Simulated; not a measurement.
# MnPt: tests of the settings

Aim, for MnPt: see how the k-point mesh on the displaced cell moves the results.

Computed with an electronic-structure code (DFT PBE, scalar-relativistic, plane waves, PAW, unless a step's input says otherwise).

2 further runs of the same task are left out: 1 that didn't finish, 1 set aside as unsound or not needed.

### 1 The structure to begin with

Symmetry: P4/mmm, No. 123, tetragonal system. Conventional cell: a = 2.830 Å, b = 2.830 Å, c = 3.660 Å, α = 90.00°, β = 90.00°, γ = 90.00°. Mn (site symmetry 4/mmm) has 8 Pt at 2.71 Å and 4 Mn at 2.83 Å as nearest neighbours. Around Pt (site symmetry 4/mmm) lie 8 Mn at 2.71 Å and 4 Pt at 2.83 Å.

Coordinates:

```xyz
2
Lattice="2.8300 0.0000 0.0000 0.0000 2.8300 0.0000 0.0000 0.0000 3.6600" Properties=species:S:1:pos:R:3 pbc="T T T"
Mn    0.0000    0.0000    0.0000
Pt    1.4150    1.4150    1.8300
```

Source of the structure: the Crystallography Open Database. It is taken as it stands there.

### 2 The base run, which the others are set against

input.yaml reads:

```yaml
crystal:
  lattice:
    - [2.83, 0.0, 0.0]
    - [0.0, 2.83, 0.0]
    - [0.0, 0.0, 3.66]
  atoms:
    - { symbol: Mn, position: [0.0, 0.0, 0.0], spin: 4.05 }
    - { symbol: Pt, position: [0.5, 0.5, 0.5], spin: 0.42 }
basis:
  ecutwfc: 420
kpoints:
  mp_grid: { grid: [14, 14, 12] }
hamiltonian:
  xc: pbe
scf:
  occupations: { method: gaussian, width: 0.1 }
output:
  forces: true
  stress: true
  eigenvalues: true
  populations: true
  write_density: true
  write_potential: true
  elf: true
  volumetric_format: npy
magnetization:
  spin_polarized: true
```


The runs on the displaced cell use a copy made earlier, with the atoms moved and the axes strained (about 1 %) at random, so that forces and shear stress do not vanish.

### 3 K-point mesh on the displaced cell: 1×1×1

input.yaml reads:

```yaml
crystal:
  lattice:
    - [2.8526441813, -0.0360422584, 0.0032506277]
    - [-0.0360422584, 2.8012403509, 0.0250224587]
    - [0.004203992, 0.032361201, 3.7115286189]
  atoms:
    - { symbol: Mn, position: [-0.015999928, -0.0196629723, -0.0121851245], spin: 4.06 }
    - { symbol: Pt, position: [0.4784254673, 0.4818272248, 0.5178231111], spin: 0.4 }
basis:
  ecutwfc: 420
kpoints:
  mp_grid: { grid: [1, 1, 1] }
hamiltonian:
  xc: pbe
scf:
  occupations: { method: gaussian, width: 0.1 }
output:
  forces: true
  stress: true
  eigenvalues: true
  populations: true
magnetization:
  spin_polarized: true
```

Command:

```sh
> dft run input.yaml --threads 1 --pin off --max-ram 2560MiB --backend cpu --events-out ev --progress --plain --runs-dir out
```

The program printed:

```text
Warning: RAYON_NUM_THREADS=1 ignored (pool sized by the plan → 1); use --threads N
Engine: dft, aarch64-unknown-linux-gnu
Pseudopotentials: kind: paw
Pseudopotential: Mn, paw, valence charge 15, recommended cutoff 420 eV (normal), Mn.paw
Pseudopotential: Pt, paw, valence charge 18, recommended cutoff 420 eV (normal), Pt.paw
Functional definition: PBE
  parameter kappa = 0.804
  parameter beta = 0.06672455060314922
  exchange = pbe_x(kappa = kappa, mu = beta*pi^2/3)
  correlation = pbe_c(beta = beta)
Crystal: 2 atoms, lattice volume = 29.651 Å³
Basis set: ecut = 420 eV, 579 PW (Γ), exchange–correlation on 40×40×50 points (8 copies of the dense FFT grid, shifted against one another)
Bands: 23, of which v1, the nominal top of the filled ones, is band 17 counted from 1 (16 counted from 0)
Symmetry: 1 space group operations
Space group: P1 (ITA 1), of the structure as read, at distance tolerance 3.1e-5 Å
Magnetic group: BNS 1.1 (UNI 1), of the structure as read, at distance tolerance 3.1e-5 Å
k-points: 1
Non-local potential: Mn, projectors of the file, l = 0: 3, l = 1: 2, l = 2: 3, l = 3: 1
Non-local potential: Pt, projectors of the file, l = 0: 3, l = 1: 2, l = 2: 2, l = 3: 1
PAW form: soft (Blöchl's): semilocal exchange-correlation on the pseudo side does not see the compensation charge
PAW one-centre angular grid: Mn, 590 points (default); XC on 64 Gauss nodes
PAW one-centre angular grid: Pt, 590 points (default); XC on 64 Gauss nodes
Initial density: superposition of atomic densities (chi_scale 0.1, normalization cell)
Starting moments: Σ|m| = 4.46 μB on 2 of 2 sites
Initial wavefunctions: pseudopotential atomic-orbital guess
Functional: x = pbe(κ = 0.804, μ = 0.2195149727645171), c = pbe(β = 0.06672455060314922)
SCF iter   1: F=—  HF=-16424.442076 eV  |F-HF|=—  |Δ(HF+E_count)|=         —  Δρ=7.58e-2 (↑7.58e-2 ↓4.18e-2)  dr2=1.16e0  dr2_m=4.92e-1  M=4.966 μB ∫|m|=4.976 μB  β_m=0.30  ethr=3.10e-3  ⟨swp⟩=4.0  Hψ=164  notcnv=0
Mixer restart at iter 1: flushing history
preconditioner: auto → none  [insulator: Δε(μ)=0.301 eV  Ē_g=8.852 eV  σ=0.100 eV  W_gap=0.97  n_scr=8 (ndim 8)  ℏωp=28.1 eV  f_vac=0.000  D(μ)=1.22/eV (n_scr^D=6)  ε∞_Penn≈11.1]
SCF iter   2: F=—  HF=-16425.359897 eV  |F-HF|=—  |Δ(HF+E_count)|=   9.18e-1  Δρ=4.00e-2 (↑4.00e-2 ↓3.19e-2)  dr2=2.49e-1  dr2_m=1.97e-1  M=4.975 μB ∫|m|=4.990 μB  β_m=0.43  ethr=3.10e-3  ⟨swp⟩=2.0  Hψ=76  notcnv=0  defer=3
SCF iter   3: F=—  HF=-16426.117069 eV  |F-HF|=—  |Δ(HF+E_count)|=   7.57e-1  Δρ=1.84e-2 (↑1.84e-2 ↓1.63e-2)  dr2=2.76e-1  dr2_m=2.00e-2  M=4.835 μB ∫|m|=4.866 μB  β_m=0.38  ethr=7.53e-4  ⟨swp⟩=2.0  Hψ=65  notcnv=0  defer=3
SCF iter   4: F=—  HF=-16426.316398 eV  |F-HF|=—  |Δ(HF+E_count)|=   1.99e-1  Δρ=6.03e-3 (↑6.03e-3 ↓5.51e-3)  dr2=6.52e-3  dr2_m=5.90e-3  M=4.913 μB ∫|m|=4.947 μB  β_m=0.51  ethr=7.53e-4  ⟨swp⟩=2.0  Hψ=76  notcnv=0  defer=3
SCF iter   5: F=—  HF=-16426.372697 eV  |F-HF|=—  |Δ(HF+E_count)|=   5.63e-2  Δρ=3.60e-3 (↑2.11e-3 ↓3.60e-3)  dr2=4.77e-3  dr2_m=1.61e-3  M=4.898 μB ∫|m|=4.938 μB  β_m=0.61  ethr=1.98e-5  ⟨swp⟩=2.0  Hψ=69  notcnv=0  defer=3
SCF iter   6: F=—  HF=-16426.376879 eV  |F-HF|=—  |Δ(HF+E_count)|=   4.18e-3  Δρ=1.09e-3 (↑9.78e-4 ↓1.09e-3)  dr2=2.82e-4  dr2_m=2.46e-4  M=4.902 μB ∫|m|=4.944 μB  β_m=0.64  ethr=1.45e-5  ⟨swp⟩=2.0  Hψ=69  notcnv=0  defer=3
SCF iter   7: F=—  HF=-16426.376928 eV  |F-HF|=—  |Δ(HF+E_count)|=   4.94e-5  Δρ=5.12e-4 (↑2.99e-4 ↓5.12e-4)  dr2=8.22e-5  dr2_m=3.11e-5  M=4.899 μB ∫|m|=4.942 μB  β_m=0.66  ethr=8.54e-7  ⟨swp⟩=2.0  Hψ=61  notcnv=0  defer=3
SCF iter   8: F=—  HF=-16426.376971 eV  |F-HF|=—  |Δ(HF+E_count)|=   4.24e-5  Δρ=2.56e-4 (↑2.56e-4 ↓2.34e-4)  dr2=1.32e-5  dr2_m=1.24e-5  M=4.896 μB ∫|m|=4.939 μB  β_m=0.83  ethr=2.49e-7  ⟨swp⟩=2.0  Hψ=61  notcnv=0  defer=3
SCF iter   9: F=—  HF=-16426.376977 eV  |F-HF|=—  |Δ(HF+E_count)|=   6.14e-6  Δρ=1.43e-4 (↑1.36e-4 ↓1.43e-4)  dr2=4.37e-6  dr2_m=3.89e-6  M=4.894 μB ∫|m|=4.937 μB  β_m=0.91  ethr=4.01e-8  ⟨swp⟩=2.5  Hψ=75  notcnv=0  defer=3
SCF iter  10: F=—  HF=-16428.180676 eV  |F-HF|=—  |Δ(HF+E_count)|=         —  Δρ=8.05e-2 (↑8.05e-2 ↓7.93e-2)  dr2=2.90e-1  dr2_m=1.53e0  M=2.934 μB ∫|m|=4.287 μB  β_m=1.00  ethr=1.32e-8  ⟨swp⟩=2.0  Hψ=72  notcnv=0  defer=3
Mixer restart at iter 10: flushing history
SCF iter  11: F=—  HF=-16426.479272 eV  |F-HF|=—  |Δ(HF+E_count)|=    1.70e0  Δρ=5.44e-2 (↑5.44e-2 ↓4.28e-2)  dr2=4.69e-1  dr2_m=5.21e-1  M=3.988 μB ∫|m|=4.057 μB  β_m=0.91  ethr=1.52e-4  ⟨swp⟩=2.5  Hψ=91  notcnv=0  defer=3
SCF iter  12: F=—  HF=-16426.664478 eV  |F-HF|=—  |Δ(HF+E_count)|=   1.85e-1  Δρ=7.41e-2 (↑5.39e-2 ↓7.41e-2)  dr2=3.51e0  dr2_m=4.61e-1  M=3.007 μB ∫|m|=3.637 μB  β_m=0.46  ethr=1.52e-4  ⟨swp⟩=3.5  Hψ=116  notcnv=0  defer=3  recentre
SCF iter  13: F=—  HF=-16426.554099 eV  |F-HF|=—  |Δ(HF+E_count)|=   1.10e-1  Δρ=6.82e-2 (↑6.82e-2 ↓3.98e-2)  dr2=4.34e-1  dr2_m=6.86e-1  M=3.004 μB ∫|m|=3.226 μB  β_m=0.46  ethr=1.52e-4  ⟨swp⟩=3.0  Hψ=115  notcnv=0  defer=3
SCF iter  14: F=—  HF=-16426.473982 eV  |F-HF|=—  |Δ(HF+E_count)|=   8.01e-2  Δρ=3.09e-2 (↑3.09e-2 ↓2.72e-2)  dr2=3.45e-2  dr2_m=2.04e-1  M=3.000 μB ∫|m|=3.299 μB  β_m=0.76  ethr=1.52e-4  ⟨swp⟩=2.0  Hψ=103  notcnv=0  defer=3
SCF iter  15: F=—  HF=-16426.505999 eV  |F-HF|=—  |Δ(HF+E_count)|=   3.20e-2  Δρ=1.24e-2 (↑8.17e-3 ↓1.24e-2)  dr2=5.77e-2  dr2_m=9.46e-3  M=3.000 μB ∫|m|=3.293 μB  β_m=0.66  ethr=1.05e-4  ⟨swp⟩=2.0  Hψ=87  notcnv=0  defer=3
SCF iter  16: F=—  HF=-16426.479625 eV  |F-HF|=—  |Δ(HF+E_count)|=   2.64e-2  Δρ=7.80e-3 (↑7.80e-3 ↓6.67e-3)  dr2=3.18e-3  dr2_m=1.20e-2  M=3.000 μB ∫|m|=3.321 μB  β_m=0.83  ethr=1.05e-4  ⟨swp⟩=2.0  Hψ=95  notcnv=0  defer=3
SCF iter  17: F=—  HF=-16426.480185 eV  |F-HF|=—  |Δ(HF+E_count)|=   5.59e-4  Δρ=3.05e-3 (↑3.05e-3 ↓1.90e-3)  dr2=1.18e-3  dr2_m=1.29e-3  M=3.000 μB ∫|m|=3.324 μB  β_m=0.90  ethr=9.63e-6  ⟨swp⟩=2.0  Hψ=66  notcnv=0  defer=3
SCF iter  18: F=—  HF=-16426.480604 eV  |F-HF|=—  |Δ(HF+E_count)|=   4.19e-4  Δρ=2.62e-3 (↑2.62e-3 ↓1.81e-3)  dr2=8.21e-4  dr2_m=1.07e-3  M=3.000 μB ∫|m|=3.326 μB  β_m=0.77  ethr=3.59e-6  ⟨swp⟩=2.0  Hψ=77  notcnv=0  defer=3
SCF iter  19: F=—  HF=-16426.480520 eV  |F-HF|=—  |Δ(HF+E_count)|=   8.45e-5  Δρ=2.79e-3 (↑2.79e-3 ↓2.30e-3)  dr2=2.80e-4  dr2_m=1.54e-3  M=3.000 μB ∫|m|=3.327 μB  β_m=0.86  ethr=2.49e-6  ⟨swp⟩=2.5  Hψ=74  notcnv=0  defer=3
SCF iter  20: F=—  HF=-16426.480533 eV  |F-HF|=—  |Δ(HF+E_count)|=   1.33e-5  Δρ=1.78e-3 (↑1.78e-3 ↓1.64e-3)  dr2=1.15e-4  dr2_m=6.99e-4  M=3.000 μB ∫|m|=3.327 μB  β_m=0.88  ethr=8.47e-7  ⟨swp⟩=1.5  Hψ=56  notcnv=0  defer=3
SCF iter  21: F=—  HF=-16426.480549 eV  |F-HF|=—  |Δ(HF+E_count)|=   1.60e-5  Δρ=2.30e-4 (↑2.30e-4 ↓1.11e-4)  dr2=3.19e-6  dr2_m=6.89e-6  M=3.000 μB ∫|m|=3.327 μB  β_m=0.94  ethr=3.48e-7  ⟨swp⟩=2.0  Hψ=67  notcnv=0  defer=3
SCF iter  22: F=—  HF=-16426.480549 eV  |F-HF|=—  |Δ(HF+E_count)|=   9.50e-8  Δρ=1.09e-4 (↑1.09e-4 ↓2.77e-5)  dr2=3.01e-6  dr2_m=7.33e-7  M=3.000 μB ∫|m|=3.327 μB  β_m=0.80  ethr=9.66e-9  ⟨swp⟩=2.0  Hψ=79  notcnv=0  defer=3
SCF iter  23: F=—  HF=-16426.480549 eV  |F-HF|=—  |Δ(HF+E_count)|=   3.02e-7  Δρ=3.49e-5 (↑3.49e-5 ↓1.14e-5)  dr2=1.42e-7  dr2_m=9.32e-8  M=3.000 μB ∫|m|=3.327 μB  β_m=0.77  ethr=9.14e-9  ⟨swp⟩=2.5  Hψ=82  notcnv=0  defer=3
SCF iter  24: F=—  HF=-16426.480549 eV  |F-HF|=—  |Δ(HF+E_count)|=   3.59e-8  Δρ=1.96e-5 (↑1.96e-5 ↓4.91e-6)  dr2=4.01e-8  dr2_m=2.89e-8  M=3.000 μB ∫|m|=3.327 μB  β_m=0.88  ethr=4.31e-10  ⟨swp⟩=2.0  Hψ=74  notcnv=0  defer=3
SCF iter  25: F=—  HF=-16426.480549 eV  |F-HF|=—  |Δ(HF+E_count)|=   4.38e-8  Δρ=1.73e-5 (↑1.73e-5 ↓5.82e-6)  dr2=7.02e-8  dr2_m=1.74e-8  M=3.000 μB ∫|m|=3.327 μB  β_m=0.71  ethr=1.22e-10  ⟨swp⟩=2.0  Hψ=79  notcnv=0  defer=3
SCF iter  26: F=—  HF=-16426.480549 eV  |F-HF|=—  |Δ(HF+E_count)|=   1.63e-8  Δρ=8.64e-6 (↑8.64e-6 ↓2.19e-6)  dr2=1.44e-8  dr2_m=5.46e-9  M=3.000 μB ∫|m|=3.327 μB  β_m=0.78  ethr=1.22e-10  ⟨swp⟩=2.0  Hψ=74  notcnv=0  defer=3
SCF iter  27: F=-16426.480549 eV  HF=-16426.480549 eV  |F-HF|=1.51e-8  |Δ(HF+E_count)|=   9.70e-9  Δρ=8.92e-6 (↑8.92e-6 ↓2.19e-6)  dr2=2.09e-8  dr2_m=5.11e-9  M=3.000 μB ∫|m|=3.327 μB  ethr=4.35e-11  ⟨swp⟩=5.0  Hψ=164  notcnv=0
SCF 1 converged in 27 iterations: F = -16426.480549 eV  dr2 = 2.09e-8
Initial density: read from a saved state, or passed on in memory by an earlier SCF of this step, an earlier step, the calling program or the single point that the run made first
Starting moments: Σ|m| = 4.46 μB on 2 of 2 sites; this step starts from the density that it was given
iter 1 solved again at ethr=2.27e-10 eV; its pass at ethr=3.03e-6 eV (dr2=7.48e-8 eV) is discarded
SCF iter   1: F=—  HF=-16426.480549 eV  |F-HF|=—  |Δ(HF+E_count)|=         —  Δρ=8.93e-6 (↑8.93e-6 ↓2.19e-6)  dr2=2.09e-8  dr2_m=5.12e-9  M=3.000 μB ∫|m|=3.327 μB  ethr=2.27e-10  ⟨swp⟩=1.0  Hψ=404  notcnv=0
preconditioner: auto → none  [insulator: Δε(μ)=0.122 eV  Ē_g=9.273 eV  σ=0.100 eV  W_gap=0.61  n_scr=8 (ndim 8)  ℏωp=28.1 eV  f_vac=0.000  D(μ)=7.77/eV (n_scr^D=152)  ε∞_Penn≈10.2]
SCF iter   2: F=—  HF=-16428.835351 eV  |F-HF|=—  |Δ(HF+E_count)|=    2.35e0  Δρ=1.55e-1 (↑1.55e-1 ↓5.19e-2)  dr2=1.33e1  dr2_m=9.91e-1  M=3.000 μB ∫|m|=3.045 μB  ethr=3.03e-6  ⟨swp⟩=2.0  Hψ=269  notcnv=0
SCF iter   3: F=—  HF=-16426.536398 eV  |F-HF|=—  |Δ(HF+E_count)|=    2.30e0  Δρ=2.49e-2 (↑2.49e-2 ↓1.09e-2)  dr2=5.18e-1  dr2_m=2.22e-2  M=3.000 μB ∫|m|=3.227 μB  ethr=1.33e-5  ⟨swp⟩=1.5  Hψ=160  notcnv=0
SCF iter   4: F=—  HF=-16426.480906 eV  |F-HF|=—  |Δ(HF+E_count)|=   5.55e-2  Δρ=2.54e-3 (↑2.54e-3 ↓1.33e-3)  dr2=4.82e-3  dr2_m=2.67e-4  M=3.000 μB ∫|m|=3.322 μB  ethr=3.03e-6  ⟨swp⟩=1.0  Hψ=158  notcnv=0
SCF iter   5: F=—  HF=-16426.480548 eV  |F-HF|=—  |Δ(HF+E_count)|=   3.58e-4  Δρ=1.40e-4 (↑1.40e-4 ↓8.07e-5)  dr2=2.57e-6  dr2_m=1.61e-6  M=3.000 μB ∫|m|=3.328 μB  ethr=3.03e-6  ⟨swp⟩=1.0  Hψ=100  notcnv=0
an SCF towards Hund's moment on open shells that bore less, with the run's symmetry operations kept, reached no lower state that the run goes on to. This is no proof of a minimum
SCF converged after 27 iterations
Magnetization: 3.0000 μB (18.0000 up, 15.0000 down)
Absolute magnetization: 3.3194 μB (∫|ρ↑−ρ↓|, with the PAW one-centre terms)
Spin contamination: 0.1707 ħ² per cell (⟨S²⟩ above its minimum at these occupations)
Per-site moments (μB) at R_I (Å): [(2.80873380279489, 1.076345879683138), (0.1234470722938955, 1.076345879683138)]
Free energy (F): -16426.480549 eV
Harris-Foulkes:  -16426.480549 eV  (|F-HF|=1.51e-8)
Internal energy: -16426.441692 eV  (E = F + TS)
E sigma→0 (E₀):  -16426.461121 eV
Entropy (-TS):   -0.038857 eV (-19.428 meV/atom)
Fermi energy:    20.203196 eV
--- Per-component energies (eV) ---
  E_band       = -349.462448
  E_kinetic    = 950.930457
  E_local      = -3439.889337  (includes V_loc(G=0)·N_el)
  E_nonlocal   = 457.473765
  E_hartree    = 1369.938864
  E_xc         = -376.527116
  E_vxc        = -449.500598  (∫ρ·V_xc dr)
  E_paw        = -10766.296590  (= ΣΔE_a)
  E_vpaw       = -608.354510  (= ΣTr[D̂ρ^β])
  E_aug_tail   = 0.000196  (compensation charges beyond the density's cutoff)
  E_ewald      = -4622.071930
  E_smearing   = -0.038857  (= −TS)
  E_closure    = -0.000000  (closes the sum)
  Σ components = -16426.480549   (vs F -16426.480549, Δ=0.00e0)
--- Forces (eV/Å), atoms counted from 1 ---
  atom   1  Mn     0.14361821     0.22770134    -0.76933441
  atom   2  Pt    -0.14361610    -0.22770187     0.76935773
  max |Σ_I F_I| component: 2.33e-5 eV/Å
--- Stress (GPa, compression-positive) ---
        7.108187      -9.311651       5.158212
       -9.311654      12.089821       8.786241
        5.158284       8.786347     -26.566000
  P = ⅓ Tr σ = -2.4560 GPa (-24.560 kbar)
--- Band table (eV) ---
  k-point 0 ↑: bands = ["-77.9469", "-60.0126", "-32.7891", "-32.0989", "-31.8689", "-29.5279", "-28.5040", "-28.3108", "10.0978", "13.5807", "14.3679", "16.5113", "16.8786", "18.5542", "18.6000", "18.7109", "19.9611", "20.1419", "20.2644", "22.0585", "29.4731", "29.6590", "30.3212"]
  k-point 0 ↓: bands = ["-77.8531", "-56.8678", "-32.5155", "-32.0679", "-31.8476", "-26.1341", "-25.5660", "-25.4095", "10.3351", "14.0851", "14.5387", "17.1375", "17.6805", "18.9193", "19.7337", "21.0202", "22.3023", "22.5782", "22.6969", "23.0007", "30.0385", "30.4225", "30.7104"]
--- Löwdin populations: 2 sites ---
  site symbol       q [e]    m [muB]
     0     Mn     14.8682     2.9196
     1     Pt     18.0772     0.0743
  spilling = 0.001653 (of n_electrons = 33.000000)
```

Wall time 4.5 s (1 thread of Arm Neoverse V1, shared host); peak memory 0.28 GiB.

Result: -8213.2306 eV/atom at zero smearing, pressure -2.46 GPa, largest force 0.815 eV/Å and a gap of 0.12 eV on the mesh. Site moments in spheres: Mn +2.81, Pt +0.12 μB; cell moment 3.00 μB. 

(Part 1 of 3 ends here.)
